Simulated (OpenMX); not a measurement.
# Si2N3 (P1) in OpenMX: reference runs

Reference runs on Si2N3: the cell as given.

All numbers are computed with OpenMX 3.8.5; they aren't measurements. Logs are shortened: lines on timing, memory, paths and dates and some standing lists are left out, and cuts for length are marked.

### 1 The cell of the first run

The typed cell holds 10 atoms: a = 5.385 Å, b = 5.385 Å, c = 4.947 Å, α = 90.00°, β = 90.00°, γ = 61.84°.

The cell comes from a database or a generator and needn't be the stable form of this composition.

### 2 Single point, PBE (atom 10 moved 0.06 Å)

The input, Si2N3.dat:

```
System.CurrrentDirectory             ./
System.Name                          Si2N3
DATA.PATH                            ./DFT_DATA13
level.of.stdout                      1
level.of.fileout                     0
Species.Number                       2
<Definition.of.Atomic.Species
  Si  Si7.0-s2p2d1           Si_PBE13
  N   N6.0-s2p2d1            N_PBE13
Definition.of.Atomic.Species>

Atoms.Number                         10
Atoms.SpeciesAndCoordinates.Unit     FRAC
<Atoms.SpeciesAndCoordinates
    1  Si    0.3298513600    0.0239555500    0.5071281500   2.000  2.000
    2  Si    0.9752753600    0.6693795500    0.5071281500   2.000  2.000
    3  Si    0.6683733600    0.9762815500    0.0071281500   2.000  2.000
    4  Si    0.0229493600    0.3308575500    0.0071281500   2.000  2.000
    5  N     0.3415383600    0.1039345500    0.1671881500   2.500  2.500
    6  N     0.8952963600    0.6576925500    0.1671881500   2.500  2.500
    7  N     0.6566863600    0.8963025500    0.6671881500   2.500  2.500
    8  N     0.1029283600    0.3425445500    0.6671881500   2.500  2.500
    9  N     0.7763963600    0.2228345500    0.0253631500   2.500  2.500
   10  N     0.2307047800    0.7762170700    0.5173716700   2.500  2.500
Atoms.SpeciesAndCoordinates>

Atoms.UnitVectors.Unit               Ang
<Atoms.UnitVectors
     4.6194980000   -2.7666430000    0.0000000000
     4.6194980000    2.7666430000    0.0000000000
     0.0000000000    0.0000000000    4.9468120000
Atoms.UnitVectors>

scf.XcType                           GGA-PBE
scf.SpinPolarization                 off
scf.ElectronicTemperature            580.226
scf.energycutoff                     400.0
scf.maxIter                          100
scf.EigenvalueSolver                 band
scf.Kgrid                            7 7 7
scf.Mixing.Type                      rmm-diisk
scf.Init.Mixing.Weight               0.05
scf.Min.Mixing.Weight                0.001
scf.Max.Mixing.Weight                0.3
scf.Mixing.History                   25
scf.Mixing.StartPulay                8
scf.criterion                        1.0e-8
scf.stress.tensor                    on
MD.Type                              nomd
```

Potentials or basis: OpenMX 2013 PBE set, Si7.0-s2p2d1, N6.0-s2p2d1, grid cutoff 400 Ry.

On the command line:

```bash
$ openmx Si2N3.dat -nt 1 > Si2N3.std
```

Si2N3.out:

```text
Required cutoff energy (Ryd) for 3D-grids = 400.0000
      Used cutoff energy (Ryd) for 3D-grids = 384.6198, 384.6198, 406.5873
  Num. of grids of a-, b-, and c-axes = 56, 56, 60

  Num.Grid1.    56
  Num.Grid2.    56
  Num.Grid3.    60

  Cell_Volume =    853.296205974238 (Bohr^3)
  GridVol     =      0.004534950074 (Bohr^3)
  Cell vectors (bohr) of the grid cell (gtv)
    gtv_a =  0.155885454014, -0.093360663897,  0.000000000000
    gtv_b =  0.155885454014,  0.093360663897,  0.000000000000
    gtv_c =  0.000000000000,  0.000000000000,  0.155801986617
    |gtv_a| =  0.181704398231
    |gtv_b| =  0.181704398231
    |gtv_c| =  0.155801986617

***********************************************************

***********************************************************
                  SCF history at MD= 1
***********************************************************

   SCF=   1  NormRD=  1.000000000000  Uele= -24.288580469726
   SCF=   2  NormRD=  5.280724256157  Uele= -23.890908246194
   SCF=   3  NormRD=  5.260080588738  Uele= -23.879555720769
   SCF=   4  NormRD=  2.722906502463  Uele= -22.480616689218
   SCF=   5  NormRD=  1.296961061417  Uele= -21.689081431188
   SCF=   6  NormRD=  0.868889186322  Uele= -21.534816611761
   SCF=   7  NormRD=  0.718991232066  Uele= -21.532509239837
   SCF=   8  NormRD=  1.229406830943  Uele= -21.561306683069
   SCF=   9  NormRD=  0.468151743430  Uele= -21.573062190331
   SCF=  10  NormRD=  0.130676998257  Uele= -21.644862751526
   SCF=  11  NormRD=  0.055265944010  Uele= -21.635271468341
   SCF=  12  NormRD=  0.010064538246  Uele= -21.630602988170
   SCF=  13  NormRD=  0.011461318638  Uele= -21.631139933148
   SCF=  14  NormRD=  0.002552089045  Uele= -21.631000433211
   SCF=  15  NormRD=  0.000555536408  Uele= -21.630636792303
   SCF=  16  NormRD=  0.000485491534  Uele= -21.630833626878
   SCF=  17  NormRD=  0.000201889374  Uele= -21.630837870910
   SCF=  18  NormRD=  0.000083087796  Uele= -21.630826598043
   SCF=  19  NormRD=  0.000038148261  Uele= -21.630825824900
   SCF=  20  NormRD=  0.000007702896  Uele= -21.630827435420
   SCF=  21  NormRD=  0.000004087302  Uele= -21.630826978246
   SCF=  22  NormRD=  0.000001257555  Uele= -21.630826725379
   SCF=  23  NormRD=  0.000000249946  Uele= -21.630826725166

***********************************************************
        Total energy (Hartree) at MD = 1
***********************************************************

  Uele.        -21.630826725166

  Ukin.         51.716080126832
  UH0.       -1269.123678034300
  UH1.           0.346159861833
  Una.         -50.281243834679
  Unl.           1.294107064994
  Uxc0.        -11.437079631243
  Uxc1.        -11.437079631243
  Ucore.      1211.380811998555
  Uhub.          0.000000000000
  Ucs.           0.000000000000
  Uzs.           0.000000000000
  Uzo.           0.000000000000
  Uef.           0.000000000000
  UvdW           0.000000000000
  Utot.        -77.541922079252

  Note:
[... 19 lines left out ...]
  (see also PRB 72, 045121(2005) for the energy contributions)

  Chemical potential (Hartree)      -0.218355688330

***********************************************************
           Eigenvalues (Hartree) of SCF KS-eq.
***********************************************************

   Chemical Potential (Hatree) =  -0.21835568833032
   Number of States            =  46.00000000000001
   Eigenvalues
              Up-spin           Down-spin

   kloop=0
   k1=  -0.42857 k2=  -0.42857 k3=  -0.42857

    1   -0.82936827668296  -0.82936827668296
    2   -0.81099723358890  -0.81099723358890
    3   -0.77281367314260  -0.77281367314260
    4   -0.77063475272115  -0.77063475272115
    5   -0.72759281532995  -0.72759281532995
    6   -0.72457782961371  -0.72457782961371
[... 22 lines left out ...]
   29    0.06003880886444   0.06003880886444
   30    0.07672225146215   0.07672225146215
   [... 100 higher levels ...]

   kloop=1
   k1=  -0.42857 k2=  -0.42857 k3=  -0.28571

    1   -0.84368060776946  -0.84368060776946
    2   -0.79092850680978  -0.79092850680978
    3   -0.77640163336692  -0.77640163336692
    4   -0.77064264820364  -0.77064264820364
    5   -0.72867781295659  -0.72867781295659
    6   -0.72006996378584  -0.72006996378584
[... 22 lines left out ...]
   29    0.04823064961878   0.04823064961878
   30    0.07804794665266   0.07804794665266
   [... 100 higher levels ...]

   [... 169 further k-points ...]

   kloop=171
   k1=   0.00000 k2=  -0.00000 k3=   0.00000

    1   -0.86453877814343  -0.86453877814343
    2   -0.77108979205828  -0.77108979205828
    3   -0.77030531319694  -0.77030531319694
    4   -0.76275320349897  -0.76275320349897
    5   -0.72480656377070  -0.72480656377070
    6   -0.71017108653069  -0.71017108653069
[... 22 lines left out ...]
   29    0.06782892649083   0.06782892649083
   30    0.08821400336024   0.08821400336024
   [... 100 higher levels ...]

***********************************************************
                   Mulliken populations
***********************************************************

  Total spin moment (muB)   0.000000000

                    Up spin      Down spin     Sum           Diff
      1   Si      1.439412455  1.439412455   2.878824911   0.000000000
      2   Si      1.438502711  1.438502711   2.877005421   0.000000000
      3   Si      1.440596215  1.440596215   2.881192430   0.000000000
      4   Si      1.440173938  1.440173938   2.880347876   0.000000000
      5    N      2.897655723  2.897655723   5.795311445   0.000000000
      6    N      2.899712187  2.899712187   5.799424374   0.000000000
      7    N      2.899330264  2.899330264   5.798660528   0.000000000
      8    N      2.901380472  2.901380472   5.802760943   0.000000000
      9    N      2.822260489  2.822260489   5.644520977   0.000000000
     10    N      2.820975547  2.820975547   5.641951095   0.000000000

 Sum of MulP: up   =    23.00000 down          =    23.00000
              total=    46.00000 ideal(neutral)=    46.00000

  Decomposed Mulliken populations

    1   Si          Up spin      Down spin     Sum           Diff
            multiple
  s           0    0.278602397  0.278602397   0.557204795   0.000000000
   sum over m      0.278602397  0.278602397   0.557204795   0.000000000
  s           1    0.045903540  0.045903540   0.091807080   0.000000000
   sum over m      0.045903540  0.045903540   0.091807080   0.000000000
   sum over m+mul  0.324505937  0.324505937   0.649011875   0.000000000
  px          0    0.211876710  0.211876710   0.423753421   0.000000000
  py          0    0.200856015  0.200856015   0.401712030   0.000000000
  pz          0    0.193832628  0.193832628   0.387665256   0.000000000
   sum over m      0.606565353  0.606565353   1.213130706   0.000000000
  px          1    0.036085084  0.036085084   0.072170168   0.000000000
  py          1    0.032971085  0.032971085   0.065942171   0.000000000
  pz          1    0.034024184  0.034024184   0.068048368   0.000000000
   sum over m      0.103080353  0.103080353   0.206160706   0.000000000
   sum over m+mul  0.709645706  0.709645706   1.419291413   0.000000000
  d3z^2-r^2   0    0.075822392  0.075822392   0.151644783   0.000000000
  dx^2-y^2    0    0.085038701  0.085038701   0.170077401   0.000000000
  dxy         0    0.092979033  0.092979033   0.185958066   0.000000000
  dxz         0    0.084054271  0.084054271   0.168108541   0.000000000
  dyz         0    0.067366416  0.067366416   0.134732831   0.000000000
   sum over m      0.405260811  0.405260811   0.810521623   0.000000000
   sum over m+mul  0.405260811  0.405260811   0.810521623   0.000000000

    2   Si          Up spin      Down spin     Sum           Diff
            multiple
  s           0    0.291222323  0.291222323   0.582444646   0.000000000
   sum over m      0.291222323  0.291222323   0.582444646   0.000000000
  s           1    0.043276512  0.043276512   0.086553023   0.000000000
   sum over m      0.043276512  0.043276512   0.086553023   0.000000000
   sum over m+mul  0.334498835  0.334498835   0.668997669   0.000000000
  px          0    0.216915998  0.216915998   0.433831995   0.000000000
  py          0    0.202199920  0.202199920   0.404399840   0.000000000
  pz          0    0.195087907  0.195087907   0.390175815   0.000000000
   sum over m      0.614203825  0.614203825   1.228407650   0.000000000
  px          1    0.031448825  0.031448825   0.062897650   0.000000000
  py          1    0.033290319  0.033290319   0.066580638   0.000000000
  pz          1    0.034488375  0.034488375   0.068976751   0.000000000
   sum over m      0.099227520  0.099227520   0.198455039   0.000000000
   sum over m+mul  0.713431345  0.713431345   1.426862689   0.000000000
  d3z^2-r^2   0    0.075422848  0.075422848   0.150845696   0.000000000
[... 175 lines left out ...]
   10    N          Up spin      Down spin     Sum           Diff
            multiple
  s           0    0.839710228  0.839710228   1.679420457   0.000000000
   sum over m      0.839710228  0.839710228   1.679420457   0.000000000
  s           1    0.006047300  0.006047300   0.012094599   0.000000000
   sum over m      0.006047300  0.006047300   0.012094599   0.000000000
   sum over m+mul  0.845757528  0.845757528   1.691515056   0.000000000
  px          0    0.601065164  0.601065164   1.202130329   0.000000000
  py          0    0.710572277  0.710572277   1.421144554   0.000000000
  pz          0    0.649267770  0.649267770   1.298535540   0.000000000
   sum over m      1.960905211  1.960905211   3.921810423   0.000000000
  px          1   -0.002058560 -0.002058560  -0.004117120   0.000000000
  py          1    0.003467465  0.003467465   0.006934931   0.000000000
  pz          1    0.003617845  0.003617845   0.007235689   0.000000000
   sum over m      0.005026750  0.005026750   0.010053500   0.000000000
   sum over m+mul  1.965931961  1.965931961   3.931863923   0.000000000
  d3z^2-r^2   0    0.001241667  0.001241667   0.002483334   0.000000000
  dx^2-y^2    0    0.003181181  0.003181181   0.006362363   0.000000000
  dxy         0    0.002670778  0.002670778   0.005341556   0.000000000
  dxz         0    0.001311903  0.001311903   0.002623806   0.000000000
  dyz         0    0.000880529  0.000880529   0.001761058   0.000000000
   sum over m      0.009286058  0.009286058   0.018572116   0.000000000
   sum over m+mul  0.009286058  0.009286058   0.018572116   0.000000000

***********************************************************
       xyz-coordinates (Ang) and forces (Hartree/Bohr)
***********************************************************

<coordinates.forces
  10
    1    Si     1.63441  -0.84630   2.50867   0.003894082404  0.000889022781  0.000292655190
    2    Si     7.59748  -0.84630   2.50867   0.026899285391 -0.007986836710  0.001144129676
    3    Si     7.59748   0.85187   0.03526   0.012618321907  0.003384985802  0.001913088322
    4    Si     1.63441   0.85187   0.03526  -0.012241135400  0.003636990945  0.001285026538
    5     N     2.05786  -0.65736   0.82705   0.003115526047  0.000523658381 -0.003689886465
    6     N     7.17403  -0.65736   0.82705  -0.001031118079 -0.000212563488 -0.002386572733
    7     N     7.17403   0.66293   3.30045   0.001025491037 -0.001262554765 -0.001791860828
    8     N     2.05786   0.66293   3.30045   0.003575488910  0.001141054950 -0.002581486595
    9     N     4.61595  -1.53151   0.12547  -0.000628035149 -0.001147190235  0.001997495408
   10     N     4.65147   1.50924   2.55934  -0.037229626254  0.001077256909  0.003743821141
coordinates.forces>

***********************************************************
       Fractional coordinates of the final structure
***********************************************************

     1     Si     0.32985136000000   0.02395555000000   0.50712815000000
     2     Si     0.97527536000000   0.66937955000000   0.50712815000000
     3     Si     0.66837336000000   0.97628155000000   0.00712815000000
     4     Si     0.02294936000000   0.33085755000000   0.00712815000000
     5      N     0.34153836000000   0.10393455000000   0.16718815000000
     6      N     0.89529636000000   0.65769255000000   0.16718815000000
     7      N     0.65668636000000   0.89630255000000   0.66718815000000
     8      N     0.10292836000000   0.34254455000000   0.66718815000000
     9      N     0.77639636000000   0.22283455000000   0.02536315000000
    10      N     0.23070478000000   0.77621707000000   0.51737167000000
```

Run time: 3.8 min. Hardware: 1 thread of AMD EPYC 9R45 (Zen 5), shared host; peak memory 1.4 GiB.

What came out:

```
Free energy            : -2110.0808 eV
Pressure               : 3.3 GPa
Largest force          : 1.925 eV/Å
Band gap on the k mesh : none (metal or under the smearing width)
Mulliken charges       : Si +1.12; N -0.80, -0.64 e
```

Forces on the atoms (eV/Å):
```
Si   0.200  0.046  0.015
Si   1.383 -0.411  0.059
Si   0.649  0.174  0.098
Si  -0.629  0.187  0.066
N    0.160  0.027 -0.190
N   -0.053 -0.011 -0.123
N    0.053 -0.065 -0.092
N    0.184  0.059 -0.133
N   -0.032 -0.059  0.103
N   -1.914  0.055  0.193
```

Levels at points of the mesh, in eV from the Fermi level:
| k point | band 19 | band 20 | band 21 | band 22 | band 23 | band 24 | band 25 | band 26 | band 27 | band 28 |
| --- | --- | --- | --- | --- | --- | --- | --- | --- | --- | --- |
| (0.00, 0.00, 0.00) | -1.48 | -1.42 | -1.25 | -0.79 | -0.21 | 0.58 | 5.87 | 6.43 | 6.98 | 7.72 |

Caveat: Mulliken charges move with the basis; the basis of atomic orbitals isn't converged, which shifts pressures, moduli and gaps; forces of over 1 eV/Å show positions far from the minimum, so gaps and moduli don't describe the material at rest.
